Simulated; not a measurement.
# BaTiO3: response to strain, part 2 of 2

Aim: deform BaTiO3 (equal xy, yz and zx engineering shear strains of +1 %) and compute stress, forces and field gradients with LAPW, PAW and all-electron datasets made for the crystal.

DFT PBE; a database cell (COD). «Crystal datasets» are all-electron PAW datasets made for this crystal. Earlier steps stand in the parts before.

**4. PAW with frozen cores**

input.yaml

```yaml
crystal:
  lattice:
    - [2.8474195904, 1.6582819707, 2.3400327236]
    - [-2.8079167246, 1.6300052892, 2.3117560421]
    - [-0.0047368917, -3.2535212858, 2.3014060583]
  atoms:
    - { symbol: Ba, position: [0.0, 0.0, 0.0] }
    - { symbol: Ti, position: [0.514, 0.514, 0.514] }
    - { symbol: O, position: [0.4916, 0.4916, 0.9815] }
    - { symbol: O, position: [0.4916, 0.9815, 0.4916] }
    - { symbol: O, position: [0.9815, 0.4916, 0.4916] }
kpoints:
  mp_grid: { grid: [9, 9, 9] }
scf:
  occupations: { method: fermi_dirac, width: 0.05 }
hamiltonian:
  xc: pbe
  pseudopotentials: { kind: paw }
output:
  forces: true
  stress: true
  eigenvalues: true
  efg: { contact_densities: true }
  write_density: true
  write_potential: true
  elf: true
  volumetric_format: npy
```

Launch:

```
> dft run input.yaml --threads 2 --pin off --max-ram 6144MiB --backend cpu --events-out ev --progress --plain --runs-dir out
```

Output:

```text
Ba: output.efg is read without spin–orbit coupling, which moves field gradients at and beside such atoms by some per cent and up to a factor of two; PAW files take it under magnetization.noncollinear and magnetization.spin_orbit
Engine: dft
Pseudopotentials: kind: paw
Pseudopotential: Ba, paw, valence charge 10, recommended cutoff 420 eV (normal)
Pseudopotential: Ti, paw, valence charge 12, recommended cutoff 420 eV (normal)
Pseudopotential: O, paw, valence charge 6, recommended cutoff 420 eV (normal)
Functional definition: PBE
  parameter kappa = 0.804
  parameter beta = 0.06672455060314922
  exchange = pbe_x(kappa = kappa, mu = beta*pi^2/3)
  correlation = pbe_c(beta = beta)
Crystal: 5 atoms, lattice volume = 64.192 Å³
Basis set: ecut = 420 eV, 1257 PW (Γ), exchange–correlation on 60×54×54 points (8 copies of the dense FFT grid, shifted against one another)
Bands: 25, of which v1, the nominal top of the filled ones, is band 20 counted from 1 (19 counted from 0)
Symmetry: 1 space group operations
Space group: P1 (ITA 1), of the structure as read, at distance tolerance 4.0e-5 Å
k-points: 365 of 729 (time reversal used)
Non-local potential: Ba, projectors of the file, l = 0: 3, l = 1: 2, l = 2: 2, l = 3: 2
Non-local potential: Ti, projectors of the file, l = 0: 3, l = 1: 2, l = 2: 3, l = 3: 1
Non-local potential: O, projectors of the file, l = 0: 2, l = 1: 2, l = 2: 1
PAW form: soft (Blöchl's): semilocal exchange-correlation on the pseudo side does not see the compensation charge
PAW one-centre angular grid: Ba, 194 points (default); XC on 64 Gauss nodes
PAW one-centre angular grid: Ti, 590 points (default); XC on 64 Gauss nodes
PAW one-centre angular grid: O, 110 points (default); XC on 64 Gauss nodes
Initial density: superposition of atomic densities (neutral atoms: chi_scale 0, normalization atom), corrected by the library's trained network
Initial wavefunctions: pseudopotential atomic-orbital guess
Functional: x = pbe(κ = 0.804, μ = 0.2195149727645171), c = pbe(β = 0.06672455060314922)
SCF iter   1: F=—  HF=-10159.585319 eV  |F-HF|=—  |Δ(HF+E_count)|=         —  Δρ=1.54e-3  dr2=8.85e-4  ethr=1.77e-3  ⟨swp⟩=6.1  Hψ=45642  notcnv=0
preconditioner: auto → Resta (q_TF=auto, 2.521 Å⁻¹)  ε∞=5.7  [insulator: Δε(μ)=2.413 eV  Ē_g=12.138 eV  σ=0.050 eV  W_gap=1.00  n_scr=18 (ndim 8)  ℏωp=26.2 eV  f_vac=0.000  D(μ)=0.00/eV (n_scr^D=0)  ε∞_Penn≈5.7]
SCF iter   2: F=—  HF=-10159.585691 eV  |F-HF|=—  |Δ(HF+E_count)|=   3.72e-4  Δρ=7.69e-4  dr2=2.37e-4  ethr=2.21e-6  ⟨swp⟩=2.0  Hψ=18709  notcnv=0
SCF iter   3: F=—  HF=-10159.585865 eV  |F-HF|=—  |Δ(HF+E_count)|=   1.73e-4  Δρ=1.06e-4  dr2=1.18e-5  ethr=5.93e-7  ⟨swp⟩=2.8  Hψ=14012  notcnv=0
SCF iter   4: F=—  HF=-10159.585533 eV  |F-HF|=—  |Δ(HF+E_count)|=   3.32e-4  Δρ=5.15e-5  dr2=2.09e-6  ethr=2.96e-8  ⟨swp⟩=2.1  Hψ=15982  notcnv=0
iter 5 did not close the SCF: its close was put off for the readings that it lacked (scf_convergence_deferred on its scf_iter line)
SCF iter   5: F=-10159.585533 eV  HF=-10159.585533 eV  |F-HF|=8.65e-9  |Δ(HF+E_count)|=   8.43e-8  Δρ=1.56e-5  dr2=8.88e-8  ethr=5.23e-9  ⟨swp⟩=2.8  Hψ=16270  notcnv=0
SCF iter   6: F=-10159.585533 eV  HF=-10159.585533 eV  |F-HF|=1.56e-9  |Δ(HF+E_count)|=   4.36e-8  Δρ=3.22e-6  dr2=3.11e-9  ethr=2.22e-10  ⟨swp⟩=10.1  Hψ=71033  notcnv=0
SCF 1 converged in 6 iterations: F = -10159.585533 eV  dr2 = 3.11e-9
SCF converged after 6 iterations
Free energy (F): -10159.585533 eV
Harris-Foulkes:  -10159.585533 eV  (|F-HF|=1.56e-9)
Internal energy: -10159.585533 eV  (E = F + TS)
E sigma→0 (E₀):  -10159.585533 eV
Fermi energy:    11.463503 eV
--- Per-component energies (eV) ---
  E_band       = -139.595181
  E_kinetic    = 972.064956
  E_local      = -2119.897844  (includes V_loc(G=0)·N_el)
  E_nonlocal   = 203.960111
  E_hartree    = 830.324809
  E_xc         = -491.885556
  E_vxc        = -546.691758  (∫ρ·V_xc dr)
  E_paw        = -6745.048735  (= ΣΔE_a)
  E_vpaw       = -309.688368  (= ΣTr[D̂ρ^β])
  E_aug_tail   = 0.007333  (compensation charges beyond the density's cutoff)
  E_ewald      = -2809.110608
  E_smearing   = -0.000000  (= −TS)
  E_closure    = -0.000000  (closes the sum)
  Σ components = -10159.585533   (vs F -10159.585533, Δ=0.00e0)
--- Forces (eV/Å), atoms counted from 1 ---
  atom   1  Ba     0.00785195     0.00374599     0.09303366
  atom   2  Ti     0.13063579     0.08651428    -0.06547298
  atom   3  O      0.01288101    -0.24066605     0.01342108
  atom   4  O     -0.21067479     0.12669321     0.01559912
  atom   5  O      0.05931037     0.02371466    -0.05660330
  max |Σ_I F_I| component: 2.24e-5 eV/Å
--- Stress (GPa, compression-positive) ---
        5.238537      -1.048754      -0.932753
       -1.048754       5.084924      -1.008444
       -0.932753      -1.008444       4.890348
  P = ⅓ Tr σ = 5.0713 GPa (50.713 kbar)
--- PAW observables at the nuclei: V_zz in 10²¹ V/m², potentials from the cell's mean, atoms counted from 1 ---
  atom   1  Ba V_zz =    +0.536786   η = 0.7859   by run symmetry: allowed
            electrostatic potential = -9627.888783 V   contact ρ = 2065457.771142 e/Å³
  atom   2  Ti V_zz =    +1.527227   η = 0.5110   by run symmetry: allowed
            electrostatic potential = -2530.453880 V   contact ρ = 56791.708329 e/Å³
  atom   3  O  V_zz =    +1.943525   η = 0.2287   by run symmetry: allowed
            electrostatic potential = -628.067582 V   contact ρ = 2157.502184 e/Å³
  atom   4  O  V_zz =    +1.944792   η = 0.2220   by run symmetry: allowed
            electrostatic potential = -628.067252 V   contact ρ = 2157.504275 e/Å³
  atom   5  O  V_zz =    +2.487286   η = 0.0429   by run symmetry: allowed
            electrostatic potential = -628.101088 V   contact ρ = 2157.471711 e/Å³
--- Band table (eV; the first three rows and the last of 365) ---
  k-point 0: bands = ["-45.9654", "-22.2406", "-22.2373", "-22.2254", "-14.3909", "-6.5438", "-5.9068", "-5.8454", "0.3867", "0.4355", "0.4375", "8.0374", "8.0739", "8.0773", "8.9111", "8.9515", "9.1582", "9.7657", "9.8800", "9.9069", "12.6357", "12.6524", "12.7847", "14.7155", "14.8244"]
  k-point 1: bands = ["-45.9653", "-22.2452", "-22.2391", "-22.2252", "-14.3767", "-6.5439", "-5.8988", "-5.8459", "0.4061", "0.4559", "0.4828", "7.8477", "8.0137", "8.0466", "8.7832", "8.7987", "9.0868", "9.5364", "9.8444", "9.8696", "12.6621", "12.8345", "12.8893", "14.7358", "15.1229"]
  k-point 2: bands = ["-45.9651", "-22.2615", "-22.2387", "-22.2245", "-14.3403", "-6.5815", "-5.8534", "-5.8287", "0.4561", "0.5069", "0.5984", "7.3135", "7.8956", "7.9504", "8.5157", "8.5352", "8.8877", "9.1515", "9.6663", "9.7090", "12.7050", "13.2516", "13.3096", "14.7358", "15.7236"]
  k-point 364: bands = ["-45.9645", "-22.2710", "-22.2442", "-22.2415", "-14.2623", "-6.6787", "-5.8551", "-5.6210", "0.4684", "0.6300", "0.7511", "6.4695", "7.3891", "7.6066", "7.7498", "8.0357", "8.8925", "9.0527", "9.2318", "9.3218", "13.1157", "13.9641", "14.0395", "15.2665", "16.6577"]
```

Wall time 50 s (2 threads of Arm Neoverse V1, shared host); peak memory 0.83 GiB.

Result: pressure 5.07 GPa; gap on the k mesh 2.43 eV (an odd mesh misses the zone boundary); largest force 0.246 eV/Å; Vzz Ba1 0.54 (η = 0.79), Ti2 1.53 (η = 0.51), O3 1.94 (η = 0.23), O4 1.94 (η = 0.22) (10²¹ V/m²).

Density in a lattice plane of the grid's cell (edges 4.04 and 3.99 Å, at 0.492 of the third edge), which holds Ti and O.

Values in e/Å³, 12 rows by 12 columns:
```
0.05 0.05 0.10 0.31 1.21 4.27 5.83 3.60 0.91 0.25 0.08 0.05
0.09 0.08 0.10 0.21 0.61 1.64 2.24 1.42 0.51 0.19 0.10 0.09
0.26 0.20 0.14 0.15 0.30 0.63 0.85 0.64 0.31 0.17 0.18 0.24
1.25 0.75 0.33 0.20 0.41 1.79 3.26 2.44 0.68 0.32 0.53 1.02
4.64 2.41 0.75 0.35 1.11 5.30 8.19 6.73 2.14 0.67 1.38 3.58
7.40 4.13 1.12 0.46 1.61 6.95 9.69 8.40 3.05 0.92 2.24 5.97
5.45 2.84 0.83 0.34 0.82 4.07 6.76 5.34 1.58 0.65 1.58 4.23
1.72 0.96 0.39 0.19 0.27 0.99 1.87 1.37 0.42 0.31 0.64 1.36
0.35 0.25 0.15 0.12 0.18 0.34 0.44 0.35 0.19 0.15 0.21 0.31
0.11 0.09 0.09 0.15 0.38 0.86 1.13 0.77 0.32 0.14 0.10 0.10
0.05 0.05 0.09 0.25 0.89 2.92 4.08 2.46 0.68 0.20 0.08 0.05
0.04 0.05 0.10 0.35 1.49 5.47 7.23 4.64 1.08 0.27 0.08 0.05
```
Columns run along the first of these edges and rows up along the second, over one cell in 12 and 12 even steps from the bottom left corner. Atoms in the plane (fractional): Ti at (0.51, 0.51), O at (0.49, 0.98), O at (0.98, 0.49).

ELF in the same plane.

Ten even steps from '0' (0.01) to '9' (0.83):
```
000014799975468998521000
000013689998789997420000
000002479999999985310000
221001246778777643101122
654210112223222111012456
987531000123443210135789
999863101467777531147999
999974114776556752258999
689985226863114763369986
368985226862013663369863
579985215774335762379975
899985213677777742369998
999974101356776411268999
998752100012332100246899
775421001111111100123567
332100124566665421001233
100001257999999863100001
000002479999999986310000
000013689997789997520000
000014799974458998521000
```
Columns run along the first of these edges and rows up along the second, over one cell in 24 and 20 even steps from the bottom left corner. Atoms in the plane (fractional): Ti at (0.51, 0.51), O at (0.49, 0.98), O at (0.98, 0.49).

Both are smooth fields of the valence electrons: close to the nuclei they are not physical.

Outside the cores ELF peaks at 0.83 in the shell around O, 0.7 Å from O; 0.83 beside O, off the lines to its neighbours, 0.6 Å from O.

**5. Datasets made for this crystal**

Changes to input.yaml since step 4:

```diff
@@ -17,3 +17,3 @@
   xc: pbe
-  pseudopotentials: { kind: paw }
+  pseudopotentials: { kind: all_electron, datasets: crystal }
 output:
@@ -23,5 +23 @@
   efg: { contact_densities: true }
-  write_density: true
-  write_potential: true
-  elf: true
-  volumetric_format: npy
```

Launch:

```
> dft run input.yaml --threads 2 --pin off --max-ram 6144MiB --backend cpu --events-out ev --progress --plain --runs-dir out
```

Output, cut to the lines that bear on the results:

```text
[...]
Ba: output.efg is read without spin–orbit coupling, which moves field gradients at and beside such atoms by some per cent and up to a factor of two; PAW files take it under magnetization.noncollinear and magnetization.spin_orbit
[...]
[... 1 set-up line as earlier in the session ...]
Pseudopotential: Ba, paw, valence charge 10, recommended cutoff 600 eV (normal), Koelling and Harmon's equation, gaussian nucleus
Pseudopotential: Ti, paw, valence charge 12, recommended cutoff 600 eV (normal), Koelling and Harmon's equation, gaussian nucleus
Pseudopotential: O, paw, valence charge 6, recommended cutoff 600 eV (normal), Koelling and Harmon's equation, gaussian nucleus
[... 1 set-up line as earlier in the session ...]
[...]
Crystal: 5 atoms, lattice volume = 64.192 Å³
Basis set: ecut = 600 eV, 2115 PW (Γ), exchange–correlation on 72×64×64 points (8 copies of the dense FFT grid, shifted against one another)
[...]
--- Stress (GPa, compression-positive) ---
        5.227628      -1.047364      -0.931240
       -1.047364       5.072838      -1.007623
       -0.931240      -1.007623       4.881041
  P = ⅓ Tr σ = 5.0605 GPa (50.605 kbar)
--- PAW observables at the nuclei: V_zz in 10²¹ V/m², potentials from the cell's mean, atoms counted from 1 ---
  atom   1  Ba V_zz =    +0.539475   η = 0.7850   by run symmetry: allowed
            electrostatic potential = -9627.777971 V   contact ρ = 2065097.258092 e/Å³
  atom   2  Ti V_zz =    +1.504667   η = 0.5121   by run symmetry: allowed
            electrostatic potential = -2530.220564 V   contact ρ = 56839.109443 e/Å³
  atom   3  O  V_zz =    +1.865777   η = 0.2382   by run symmetry: allowed
            electrostatic potential = -628.096535 V   contact ρ = 2158.029710 e/Å³
[...]
            electrostatic potential = -628.097115 V   contact ρ = 2158.032314 e/Å³
[...]
            electrostatic potential = -628.134634 V   contact ρ = 2157.999737 e/Å³
--- Band table (eV; the first three rows and the last of 365) ---
[... band rows left out ...]
[...]
```

Run time: 5 min. Hardware: 2 threads of Arm Neoverse V1, shared host; peak memory 4.9 GiB.

Read from it: pressure 5.06 GPa; gap on the k mesh 2.42 eV (an odd mesh misses the zone boundary); largest force 0.245 eV/Å; Vzz Ba1 0.54 (η = 0.79), Ti2 1.50 (η = 0.51), O3 1.87 (η = 0.24), O4 1.87 (η = 0.23) (10²¹ V/m²).

**6. Side by side**

Stress (GPa, compression positive):

| method | xx | yy | zz | yz | xz | xy |
| --- | --- | --- | --- | --- | --- | --- |
| LAPW | 5.23 | 5.07 | 4.88 | -1.01 | -0.93 | -1.05 |
| PAW | 5.24 | 5.08 | 4.89 | -1.01 | -0.93 | -1.05 |
| crystal datasets | 5.23 | 5.07 | 4.88 | -1.01 | -0.93 | -1.05 |

Forces (eV/Å):

| atom | LAPW x | LAPW y | LAPW z | PAW x | PAW y | PAW z | crystal datasets x | crystal datasets y | crystal datasets z |
| --- | --- | --- | --- | --- | --- | --- | --- | --- | --- |
| Ba1 | 0.008 | 0.004 | 0.093 | 0.008 | 0.004 | 0.093 | 0.008 | 0.004 | 0.093 |
| Ti2 | 0.129 | 0.086 | -0.063 | 0.131 | 0.087 | -0.065 | 0.130 | 0.086 | -0.064 |
| O3 | 0.013 | -0.239 | 0.012 | 0.013 | -0.241 | 0.013 | 0.013 | -0.239 | 0.013 |
| O4 | -0.209 | 0.126 | 0.015 | -0.211 | 0.127 | 0.016 | -0.209 | 0.126 | 0.015 |
| O5 | 0.059 | 0.023 | -0.057 | 0.059 | 0.024 | -0.057 | 0.059 | 0.024 | -0.057 |

| method | pressure (GPa) | gap on the k mesh (eV) | largest force (eV/Å) | Vzz Ba1 (10²¹ V/m²) | Vzz Ti2 (10²¹ V/m²) | Vzz O3 (10²¹ V/m²) | SCF cycles, all passes |
| --- | --- | --- | --- | --- | --- | --- | --- |
| LAPW | 5.06 | 2.42 | 0.244 | – | – | – | 10 |
| PAW | 5.07 | 2.43 | 0.246 | 0.54 | 1.53 | 1.94 | 6 |
| crystal datasets | 5.06 | 2.42 | 0.245 | 0.54 | 1.50 | 1.87 | 11 |

**7. What came out**

What follows sums up all 2 parts.

| quantity | value |
| --- | --- |
| pressure | LAPW 5.06, PAW 5.07, crystal datasets 5.06 GPa |
| largest shear or deviatoric stress (LAPW) | 1.05 GPa |

What this shows: The largest part of the stress beyond the pressure is 1.05 GPa in size, in the xy component; the atoms are carried along and not relaxed. No run of the undeformed cell stands beside it, so the pressure holds what the given cell had before the change. PAW: stress within 0.01 GPa of LAPW, forces within 3 meV/Å. Crystal datasets: stress within 0.01 GPa of LAPW, forces within 1 meV/Å. Spin-orbit coupling is left out, though the cell holds Ba; in elements this heavy it can shift bands and gaps by tenths of an eV.

These are semilocal Kohn-Sham gaps, which aren't the measured quantity. Such gaps usually fall short of the measured ones.
